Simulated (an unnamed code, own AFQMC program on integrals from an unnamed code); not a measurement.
# GeNH (singlet): quantum Monte Carlo beside coupled cluster at scale of all distances = 1.978, cc-pVDZ

How near does AFQMC come to the top of the ladder for GeNH (singlet)?

Program: unnamed code, Gaussian basis, and an in-house AFQMC program on its integrals; all values are calculated. Level of theory: cc-pVDZ, frozen cores. These are calculated values, not measurements.

The runs, in order: PBE (unrestricted); r2SCAN (unrestricted); PBE0 (unrestricted); B3LYP (unrestricted); wB97M-V (unrestricted); B2PLYP (unrestricted); CCSD(T) on RHF; CCSDT(Q) on RHF; Phaseless AFQMC, CISD trial on RHF; Phaseless AFQMC, single-determinant trial on RHF; UHF; CCSD(T) on UHF; CCSDT(Q) on UHF; Phaseless AFQMC, CISD trial on UHF; Phaseless AFQMC, single-determinant trial on UHF; Free-projection AFQMC, single-determinant trial on UHF.

21 further runs of the same task are left out: 1 for a known fault of the program, 20 that didn't finish.

### 1 What is computed

The geometry derives from a PBE0/def2-TZVP stationary point (not a proven minimum). All distances are scaled together. No spin-orbit coupling is included. The filled d shell of Ge may be among the frozen orbitals whatever the setting's name suggests; the logs give the count.

3 atoms, charge 0, spin multiplicity 1.

Atoms are counted from 1 here; the program's logs count them from 0.

No contacts short enough for the rule that draws bonds.

### 2 PBE (unrestricted)

in.yaml reads:

```yaml
crystal:
  periodic: [false, false, false]
  atoms:
    - {symbol: Ge, position_ang: [0.000000, 0.000000, 0.071503]}
    - {symbol: N, position_ang: [0.000000, 0.000000, -3.149018]}
    - {symbol: H, position_ang: [0.000000, 0.000000, 3.077515]}
basis:
  gaussian: {orbitals: cc-pVDZ}
magnetization: {spin_polarized: true, initial_magnetization: 0}
hamiltonian: {xc: {name: PBE}}
output: {orbitals: {seedname: orbitals}}
```

Run with:

```console
> dft run in.yaml --threads 1 --pin off --events-out ev --progress --plain --max-ram 1382MiB
```

The log of the run:

```text
Functional definition: PBE
  name "PBE"
  cite "Perdew, Burke & Ernzerhof, Phys. Rev. Lett. 77, 3865 (1996) doi:10.1103/PhysRevLett.77.3865"
  parent pbe
  parameter kappa = 0.804
  parameter beta = 0.06672455060314922
  exchange = pbe_x(kappa = kappa, mu = beta*pi^2/3)
  correlation = pbe_c(beta = beta)
509 factors; integrals over basis functions are off by at most 6.4e-4 eV
mean field evaluation 1: about -57935.3874 eV, gradient 8.3e1 eV
mean field evaluation 2: about -57711.7080 eV, gradient 7.9e1 eV
mean field evaluation 4: about -57859.5377 eV, gradient 1.3e2 eV
mean field evaluation 8: about -58000.7301 eV, gradient 5.1e0 eV
mean field evaluation 16: about -58001.2881 eV, gradient 3.3e-1 eV
mean field evaluation 32: about -58003.8931 eV, gradient 1.7e-4 eV
mean field evaluation 64: about -58001.2586 eV, gradient 1.8e-1 eV
mean field evaluation 96: about -58001.2015 eV, gradient 7.6e-2 eV
mean field evaluation 128: about -58000.1051 eV, gradient 9.6e-5 eV
mean field evaluation 160: about -58002.2195 eV, gradient 4.5e-2 eV
mean field evaluation 192: about -58002.2211 eV, gradient 9.7e-3 eV
mean field evaluation 224: about -58000.6315 eV, gradient 1.1e1 eV
mean field evaluation 256: about -58001.4338 eV, gradient 5.4e0 eV
mean field evaluation 288: about -58003.8343 eV, gradient 2.3e-2 eV
mean field evaluation 320: about -58002.7373 eV, gradient 6.5e-1 eV
mean field -58003.89314346 eV, -2131.6037565712 hartree, gradient 9.9e-7 eV, S^2 2.685723; 10 other end points of the search recorded, 0 dependent functions left out
reference -58003.89317506 eV, -2131.6037577325 hartree; 20, 20 occupied and 26, 26 virtual orbitals, 509 factors
Total energy: -58003.89317506 eV, -2131.6037577325 hartree
```

Wall time 19 s (1 thread of Arm Neoverse V1, shared host).

From the report: ⟨S²⟩ of the determinant 2.686 (pure singlet: 0.00). The determinant is far from a pure spin state, so its energy mixes those of several spin states (harmless only where they are near-degenerate, as at dissociation).

### 3 r2SCAN (unrestricted)

in.yaml, as its differences from that of step 2:

```diff
@@ -9,3 +9,2 @@
 magnetization: {spin_polarized: true, initial_magnetization: 0}
-hamiltonian: {xc: {name: PBE}}
-output: {orbitals: {seedname: orbitals}}
+hamiltonian: {xc: {name: r2SCAN}}
```

The command is unchanged.

The log of the run, cut to the lines that bear on the results:

```text
Functional definition: r2SCAN
  name "r2SCAN"
  cite "Furness, Kaplan, Ning, Perdew & Sun, J. Phys. Chem. Lett. 11, 8208 (2020) doi:10.1021/acs.jpclett.0c02405"
  cite "Furness, Kaplan, Ning, Perdew & Sun, J. Phys. Chem. Lett. 11, 9248 (2020) doi:10.1021/acs.jpclett.0c03077"
  parent r2scan
[...]
509 factors; integrals over basis functions are off by at most 6.4e-4 eV
[...]
mean field -58013.31526401 eV, -2131.9500131150 hartree, gradient 2.0e-6 eV, S^2 2.895799; 24 other end points of the search recorded, 0 dependent functions left out
reference -58013.31527385 eV, -2131.9500134764 hartree; 20, 20 occupied and 26, 26 virtual orbitals, 509 factors
Total energy: -58013.31527385 eV, -2131.9500134764 hartree
```

Wall time 62 s (1 thread of Arm Neoverse V1, shared host).

From the report: ⟨S²⟩ of the determinant 2.896 (pure singlet: 0.00). The determinant is far from a pure spin state, so its energy mixes those of several spin states (harmless only where they are near-degenerate, as at dissociation).

### 4 PBE0 (unrestricted)

in.yaml, as its differences from that of step 3:

```diff
@@ -9,2 +9,3 @@
 magnetization: {spin_polarized: true, initial_magnetization: 0}
-hamiltonian: {xc: {name: r2SCAN}}
+hamiltonian: {xc: {name: PBE0}}
+output: {orbitals: {seedname: orbitals}}
```

The command is unchanged.

The log of the run, cut to the lines that bear on the results:

```text
Functional definition: PBE0
  name "PBE0"
  cite "Adamo & Barone, J. Chem. Phys. 110, 6158 (1999) doi:10.1063/1.478522"
  cite "Perdew, Burke & Ernzerhof, Phys. Rev. Lett. 77, 3865 (1996) doi:10.1103/PhysRevLett.77.3865"
  parent pbe
[...]
509 factors; integrals over basis functions are off by at most 6.4e-4 eV
[...]
mean field -58005.57754752 eV, -2131.6656572788 hartree, gradient 6.0e-6 eV, S^2 2.942989; 19 other end points of the search recorded, 0 dependent functions left out
reference -58005.57757061 eV, -2131.6656581272 hartree; 20, 20 occupied and 26, 26 virtual orbitals, 509 factors
Total energy: -58005.57757061 eV, -2131.6656581272 hartree
```

Wall time 26 s (1 thread of Arm Neoverse V1, shared host).

From the report: ⟨S²⟩ of the determinant 2.943 (pure singlet: 0.00). The determinant is far from a pure spin state, so its energy mixes those of several spin states (harmless only where they are near-degenerate, as at dissociation).

### 5 B3LYP (unrestricted)

in.yaml, as its differences from that of step 4:

```diff
@@ -9,3 +9,2 @@
 magnetization: {spin_polarized: true, initial_magnetization: 0}
-hamiltonian: {xc: {name: PBE0}}
-output: {orbitals: {seedname: orbitals}}
+hamiltonian: {xc: {name: B3LYP}}
```

Launched as before.

The log of the run, cut to the lines that bear on the results:

```text
Functional definition: B3LYP
  name "B3LYP"
  cite "Stephens, Devlin, Chabalowski & Frisch, J. Phys. Chem. 98, 11623 (1994) doi:10.1021/j100096a001"
  cite "Becke, Phys. Rev. A 38, 3098 (1988) doi:10.1103/PhysRevA.38.3098"
  cite "Lee, Yang & Parr, Phys. Rev. B 37, 785 (1988) doi:10.1103/PhysRevB.37.785"
  cite "Vosko, Wilk & Nusair, Can. J. Phys. 58, 1200 (1980) doi:10.1139/p80-159"
[...]
509 factors; integrals over basis functions are off by at most 6.4e-4 eV
[...]
mean field -58015.66065153 eV, -2132.0362045167 hartree, gradient 5.2e-6 eV, S^2 2.826514; 20 other end points of the search recorded, 0 dependent functions left out
reference -58015.66085248 eV, -2132.0362119012 hartree; 20, 20 occupied and 26, 26 virtual orbitals, 509 factors
Total energy: -58015.66085248 eV, -2132.0362119012 hartree
```

Run time: 23 s. Hardware: 1 thread of Arm Neoverse V1, shared host.

From the report: ⟨S²⟩ of the determinant 2.827 (pure singlet: 0.00). The determinant is far from a pure spin state, so its energy mixes those of several spin states (harmless only where they are near-degenerate, as at dissociation).

### 6 wB97M-V (unrestricted)

in.yaml, as its differences from that of step 5:

```diff
@@ -9,2 +9,3 @@
 magnetization: {spin_polarized: true, initial_magnetization: 0}
-hamiltonian: {xc: {name: B3LYP}}
+hamiltonian: {xc: {name: wB97M-V}}
+output: {orbitals: {seedname: orbitals}}
```

Same command.

The log of the run, cut to the lines that bear on the results:

```text
Functional definition: wB97M-V
  name "wB97M-V"
  cite "Mardirossian & Head-Gordon, J. Chem. Phys. 144, 214110 (2016) doi:10.1063/1.4952647"
  cite "Becke, J. Chem. Phys. 107, 8554 (1997) doi:10.1063/1.475007"
  cite "Vydrov & Van Voorhis, J. Chem. Phys. 133, 244103 (2010) doi:10.1063/1.3521275"
  # Of w^i u^j: cxij and so on, Table III.
[...]
  gx(w, u) = 1 - cx + cx01*u + cx10*w
  gss(w, u) = css00 + css04*u^4 + css10*w + css20*w^2 + css43*w^4*u^3
  gos(w, u) = cos00 + cos10*w + (cos20 + cos21*u)*w^2 + (cos60 + cos61*u)*w^6
[...]
      + integral(e_c_pw_mod_opposite_spin*gos(b97_w_opposite, b97_u_opposite)) + vv10(b, c)
509 factors; integrals over basis functions are off by at most 6.4e-4 eV
132 factors; integrals over basis functions are off by at most 2.7e-5 eV
[...]
mean field -58010.72821241 eV, -2131.8549407221 hartree, gradient 5.7e-6 eV, S^2 2.977264; 3 other end points of the search recorded, 0 dependent functions left out
reference -58010.72824233 eV, -2131.8549418217 hartree; 20, 20 occupied and 26, 26 virtual orbitals, 509 factors
Total energy: -58010.72824233 eV, -2131.8549418217 hartree
```

Run time: 36 s. Hardware: 1 thread of Arm Neoverse V1, shared host.

From the report: ⟨S²⟩ of the determinant 2.977 (pure singlet: 0.00). The determinant is far from a pure spin state, so its energy mixes those of several spin states (harmless only where they are near-degenerate, as at dissociation).

### 7 B2PLYP (unrestricted)

in.yaml, as its differences from that of step 6:

```diff
@@ -9,3 +9,3 @@
 magnetization: {spin_polarized: true, initial_magnetization: 0}
-hamiltonian: {xc: {name: wB97M-V}}
-output: {orbitals: {seedname: orbitals}}
+hamiltonian: {xc: {name: B2PLYP}}
+correlation: {electrons: outside_noble_gas}
```

The command is unchanged.

The log of the run, cut to the lines that bear on the results:

```text
Functional definition: B2PLYP
  name "B2PLYP"
  cite "Grimme, J. Chem. Phys. 124, 034108 (2006) doi:10.1063/1.2148954"
  cite "Becke, Phys. Rev. A 38, 3098 (1988) doi:10.1103/PhysRevA.38.3098"
  cite "Lee, Yang & Parr, Phys. Rev. B 37, 785 (1988) doi:10.1103/PhysRevB.37.785"
[...]
509 factors; integrals over basis functions are off by at most 6.4e-4 eV
[...]
mean field -58000.82610575 eV, -2131.4910450142 hartree, gradient 1.8e-6 eV, S^2 2.987591; 6 other end points of the search recorded, 0 dependent functions left out
15 core orbitals not correlated: weight in the atoms' cores, before any rotation towards them, 1.000 or more for the frozen orbitals, at most 0.000 for the correlated occupied ones
reference -58000.82622947 eV, -2131.4910495611 hartree; 5, 5 occupied and 26, 26 virtual orbitals, 509 factors
second order -3.76135859 eV of doubles, -0.00000000 eV of singles
Total energy: -58001.84179629 eV, -2131.5283709533 hartree
```

Run time: 10 s. Hardware: 1 thread of Arm Neoverse V1, shared host.

From the report: ⟨S²⟩ of the determinant 2.988 (pure singlet: 0.00). The determinant is far from a pure spin state, so its energy mixes those of several spin states (harmless only where they are near-degenerate, as at dissociation).

### 8 CCSD(T) on RHF

in.yaml, as its differences from that of step 7:

```diff
@@ -8,4 +8,3 @@
   gaussian: {orbitals: cc-pVDZ}
-magnetization: {spin_polarized: true, initial_magnetization: 0}
-hamiltonian: {xc: {name: B2PLYP}}
-correlation: {electrons: outside_noble_gas}
+magnetization: {spin_polarized: false}
+correlation: {method: ccsd_t, electrons: outside_noble_gas, hamiltonian_folder: ham}
```

Launched as before.

The log of the run, cut to the lines that bear on the results:

```text
Functional definition: HF
  name "HF"
  cite "Fock, Z. Phys. 61, 126 (1930) doi:10.1007/BF01340294"
  parent pbe
[...]
509 factors; integrals over basis functions are off by at most 6.4e-4 eV
[...]
mean field -57956.52588304 eV, -2129.8630418575 hartree, gradient 2.6e-7 eV, S^2 0.000000; 24 other end points of the search recorded, 0 dependent functions left out; unrestricted orbitals would lower it
[...]
determinant -57956.52588304 eV, -2129.8630418575 hartree, with singles and doubles -57964.77898236 eV, -2130.1663376634 hartree
determinant -57956.52513459 eV, -2129.8630143526 hartree, with singles and doubles -57964.82299601 eV, -2130.1679551352 hartree
determinant -57956.47482356 eV, -2129.8611654561 hartree, with singles and doubles -57963.82089304 eV, -2130.1311285304 hartree
determinant -57955.90531846 eV, -2129.8402365299 hartree, with singles and doubles -57964.51354481 eV, -2130.1565830133 hartree
[...]
determinant -57955.90531846 eV, -2129.8402365299 hartree, with singles and doubles -57965.67511766 eV, -2130.1992700282 hartree
determinant -57955.66694077 eV, -2129.8314763113 hartree, with singles and doubles -57964.23075798 eV, -2130.1461907890 hartree
[...]
unrestricted determinant -57965.23148964 eV, -2130.1829669990 hartree, S^2 3.0082
15 core orbitals not correlated: weight in the atoms' cores, before any rotation towards them, 1.000 or more for the frozen orbitals, at most 0.000 for the correlated occupied ones
reference -57956.52588304 eV, -2129.8630418575 hartree; 5, 5 occupied and 26, 26 virtual orbitals, 509 factors
second order -6.26967577 eV of doubles, -0.00000000 eV of singles
cycle   1  -6.81527323 eV  change   -8.5e-1 eV  update   2.5e-1
[...]
cycle  47  -9.19729465 eV  change    3.0e-7 eV  update   1.4e-6
perturbative correction -3.78098259 eV, -0.1389485472 hartree
WARN: the results are in doubt because among natural orbitals the method converges to other amplitudes
Total energy: -57969.50416027 eV, -2130.3399847488 hartree
In doubt: among natural orbitals the method converges to other amplitudes
```

Wall time 26 s (1 thread of Arm Neoverse V1, shared host).

From the report: correlation -12.9783 eV; T1 0.289; largest double amplitude 0.96. Mind the lines of doubt at the end of the log.

This run also writes the integrals to the folder ham.

### 9 CCSDT(Q) on RHF

in.yaml, as its differences from that of step 8:

```diff
@@ -9,2 +9,2 @@
 magnetization: {spin_polarized: false}
-correlation: {method: ccsd_t, electrons: outside_noble_gas, hamiltonian_folder: ham}
+correlation: {method: ccsdt_q, electrons: outside_noble_gas}
```

Same command.

The log of the run:

```text
Functional definition: HF
  name "HF"
  cite "Fock, Z. Phys. 61, 126 (1930) doi:10.1007/BF01340294"
  parent pbe
  exchange = exact_x
  correlation = 0
831 factors; integrals over basis functions are off by at most 1.3e-7 eV
mean field evaluation 1: about -57928.4725 eV, gradient 7.9e1 eV
mean field evaluation 2: about -57928.4779 eV, gradient 7.9e1 eV
mean field evaluation 4: about -57951.7520 eV, gradient 2.4e1 eV
mean field evaluation 8: about -57955.6640 eV, gradient 3.4e-1 eV
mean field evaluation 16: about -57955.6670 eV, gradient 4.3e-3 eV
mean field evaluation 32: about -57955.9749 eV, gradient 9.0e-1 eV
mean field evaluation 64: about -57928.4725 eV, gradient 7.9e1 eV
mean field evaluation 96: about -57956.5175 eV, gradient 1.2e0 eV
mean field evaluation 128: about -57956.5259 eV, gradient 4.7e-2 eV
mean field evaluation 160: about -57942.0214 eV, gradient 4.4e1 eV
mean field evaluation 192: about -57954.7550 eV, gradient 6.2e-2 eV
mean field evaluation 224: about -57955.8923 eV, gradient 8.2e-1 eV
mean field evaluation 256: about -57951.4791 eV, gradient 2.5e1 eV
mean field evaluation 288: about -57956.5083 eV, gradient 8.3e-1 eV
mean field evaluation 320: about -57949.6608 eV, gradient 7.6e0 eV
mean field evaluation 352: about -57956.5257 eV, gradient 1.2e-2 eV
mean field evaluation 384: about -57948.1116 eV, gradient 4.1e1 eV
mean field evaluation 416: about -57938.2307 eV, gradient 3.0e1 eV
mean field evaluation 448: about -57956.3196 eV, gradient 1.8e0 eV
mean field evaluation 480: about -57956.5242 eV, gradient 1.5e-1 eV
mean field evaluation 512: about -57940.7876 eV, gradient 4.5e-1 eV
mean field evaluation 544: about -57955.9479 eV, gradient 1.1e0 eV
mean field evaluation 576: about -57953.5595 eV, gradient 8.8e-1 eV
mean field evaluation 608: about -57953.7360 eV, gradient 2.3e0 eV
mean field evaluation 640: about -57953.6692 eV, gradient 9.9e-1 eV
mean field evaluation 672: about -57952.1588 eV, gradient 2.2e1 eV
mean field evaluation 704: about -57956.5251 eV, gradient 1.4e-2 eV
mean field evaluation 736: about -57948.2528 eV, gradient 1.1e0 eV
mean field evaluation 768: about -57948.4268 eV, gradient 2.2e1 eV
mean field evaluation 800: about -57955.9238 eV, gradient 7.5e0 eV
mean field evaluation 832: about -57953.3473 eV, gradient 4.7e-1 eV
mean field evaluation 864: about -57953.1100 eV, gradient 1.1e1 eV
mean field evaluation 896: about -57953.1083 eV, gradient 1.1e1 eV
mean field evaluation 928: about -57952.4577 eV, gradient 1.3e1 eV
mean field evaluation 960: about -57953.5712 eV, gradient 8.8e-1 eV
mean field evaluation 992: about -57953.6960 eV, gradient 1.3e0 eV
mean field evaluation 1024: about -57953.0986 eV, gradient 1.2e1 eV
mean field evaluation 1056: about -57952.9215 eV, gradient 3.3e-1 eV
mean field evaluation 1088: about -57952.0456 eV, gradient 4.1e-3 eV
mean field evaluation 1120: about -57952.2309 eV, gradient 7.8e-4 eV
mean field evaluation 1152: about -57947.1169 eV, gradient 2.1e-1 eV
mean field evaluation 1184: about -57949.5318 eV, gradient 4.0e-1 eV
mean field evaluation 1216: about -57940.7419 eV, gradient 1.1e-1 eV
mean field evaluation 1248: about -57941.1389 eV, gradient 1.1e1 eV
mean field evaluation 1280: about -57940.8209 eV, gradient 4.0e1 eV
mean field evaluation 1312: about -57954.7554 eV, gradient 7.1e-3 eV
mean field evaluation 1344: about -57956.2220 eV, gradient 3.2e0 eV
mean field evaluation 1376: about -57940.5849 eV, gradient 2.8e1 eV
mean field evaluation 1408: about -57949.5307 eV, gradient 4.7e-1 eV
mean field evaluation 1440: about -57940.7422 eV, gradient 2.0e-2 eV
mean field evaluation 1472: about -57956.3387 eV, gradient 5.0e-1 eV
mean field evaluation 1504: about -57938.3088 eV, gradient 4.8e1 eV
mean field evaluation 1536: about -57946.0503 eV, gradient 1.1e1 eV
mean field evaluation 1568: about -57949.5309 eV, gradient 3.6e-3 eV
mean field evaluation 1600: about -57956.2785 eV, gradient 9.8e-1 eV
mean field evaluation 1632: about -57949.9670 eV, gradient 3.8e-2 eV
mean field evaluation 1664: about -57948.1710 eV, gradient 1.3e1 eV
mean field evaluation 1696: about -57940.7422 eV, gradient 5.2e-3 eV
mean field evaluation 1728: about -57940.7813 eV, gradient 3.0e0 eV
mean field evaluation 1760: about -57954.4251 eV, gradient 1.0e1 eV
mean field evaluation 1792: about -57956.0993 eV, gradient 9.6e0 eV
mean field evaluation 1824: about -57956.4745 eV, gradient 1.6e-1 eV
mean field evaluation 1856: about -57947.9956 eV, gradient 2.8e1 eV
mean field evaluation 1888: about -57947.5568 eV, gradient 6.3e0 eV
mean field evaluation 1920: about -57949.3819 eV, gradient 1.9e0 eV
mean field evaluation 1952: about -57953.5759 eV, gradient 7.7e-1 eV
mean field evaluation 1984: about -57953.6111 eV, gradient 2.5e0 eV
mean field evaluation 2016: about -57951.9508 eV, gradient 1.5e1 eV
mean field evaluation 2048: about -57956.5259 eV, gradient 1.1e-2 eV
mean field evaluation 2080: about -57952.0445 eV, gradient 1.5e-1 eV
mean field evaluation 2112: about -57947.9313 eV, gradient 2.6e1 eV
mean field evaluation 2144: about -57942.0636 eV, gradient 8.6e0 eV
mean field evaluation 2176: about -57947.9637 eV, gradient 1.1e-1 eV
mean field evaluation 2208: about -57955.9053 eV, gradient 2.1e-2 eV
mean field evaluation 2240: about -57953.5744 eV, gradient 1.2e0 eV
mean field evaluation 2272: about -57955.9546 eV, gradient 1.1e1 eV
mean field evaluation 2304: about -57952.0456 eV, gradient 1.2e-2 eV
mean field evaluation 2336: about -57948.0811 eV, gradient 5.4e-6 eV
mean field -57956.52592020 eV, -2129.8630432230 hartree, gradient 4.6e-9 eV, S^2 0.000000; 25 other end points of the search recorded, 0 dependent functions left out; unrestricted orbitals would lower it
[... 12 lines left out ...]
determinant -57956.52592020 eV, -2129.8630432230 hartree, with singles and doubles -57964.77892184 eV, -2130.1663354394 hartree
determinant -57956.52516770 eV, -2129.8630155691 hartree, with singles and doubles -57964.82290544 eV, -2130.1679518067 hartree
determinant -57956.47487097 eV, -2129.8611671984 hartree, with singles and doubles -57963.82097701 eV, -2130.1311316162 hartree
determinant -57955.90534448 eV, -2129.8402374859 hartree, with singles and doubles -57964.51359647 eV, -2130.1565849117 hartree
determinant -57955.66700478 eV, -2129.8314786638 hartree, with singles and doubles -57961.84397608 eV, -2130.0584781722 hartree
determinant -57954.75546063 eV, -2129.7979800338 hartree, with singles and doubles -57963.40261303 eV, -2130.1157570235 hartree
determinant -57953.34710692 eV, -2129.7462239899 hartree, with singles and doubles -57962.45611420 eV, -2130.0809738330 hartree
determinant -57948.08114004 eV, -2129.5527032765 hartree, with no singles and doubles
determinant -57956.52592020 eV, -2129.8630432230 hartree, with singles and doubles -57965.72323668 eV, -2130.2010383698 hartree
determinant -57956.52516770 eV, -2129.8630155691 hartree, with singles and doubles -57965.63038912 eV, -2130.1976262845 hartree
determinant -57955.90534448 eV, -2129.8402374859 hartree, with singles and doubles -57965.67515063 eV, -2130.1992712397 hartree
determinant -57955.66700478 eV, -2129.8314786638 hartree, with singles and doubles -57964.23085554 eV, -2130.1461943743 hartree
[... 3 lines left out ...]
determinant -57952.92194506 eV, -2129.7305995794 hartree, with singles and doubles -57961.77755325 eV, -2130.0560371779 hartree
determinant -57952.92194506 eV, -2129.7305995794 hartree, with singles and doubles -57965.67567394 eV, -2130.1992904712 hartree
unrestricted determinant -57965.23153105 eV, -2130.1829685210 hartree, S^2 3.0082
15 core orbitals not correlated: weight in the atoms' cores, before any rotation towards them, 1.000 or more for the frozen orbitals, at most 0.000 for the correlated occupied ones
[... 1 line left out ...]
second order -6.26973463 eV of doubles, -0.00000000 eV of singles
[... 447 lines left out ...]
the amplitudes didn't converge, or were refused; trying again from the screening CCSD amplitudes
[... 326 lines left out ...]
Error: not converged in 300 cycles: update norm 1.678e-5, energy change -7.952e-6 eV, smallest ratio of the change in the update to the step in singles and doubles: 6.9e-3
```

It took 1.8 min on 1 thread of Arm Neoverse V1, shared host.

The run did not converge; it gives no energy for the table.

(Continued in part 2 of 2.)
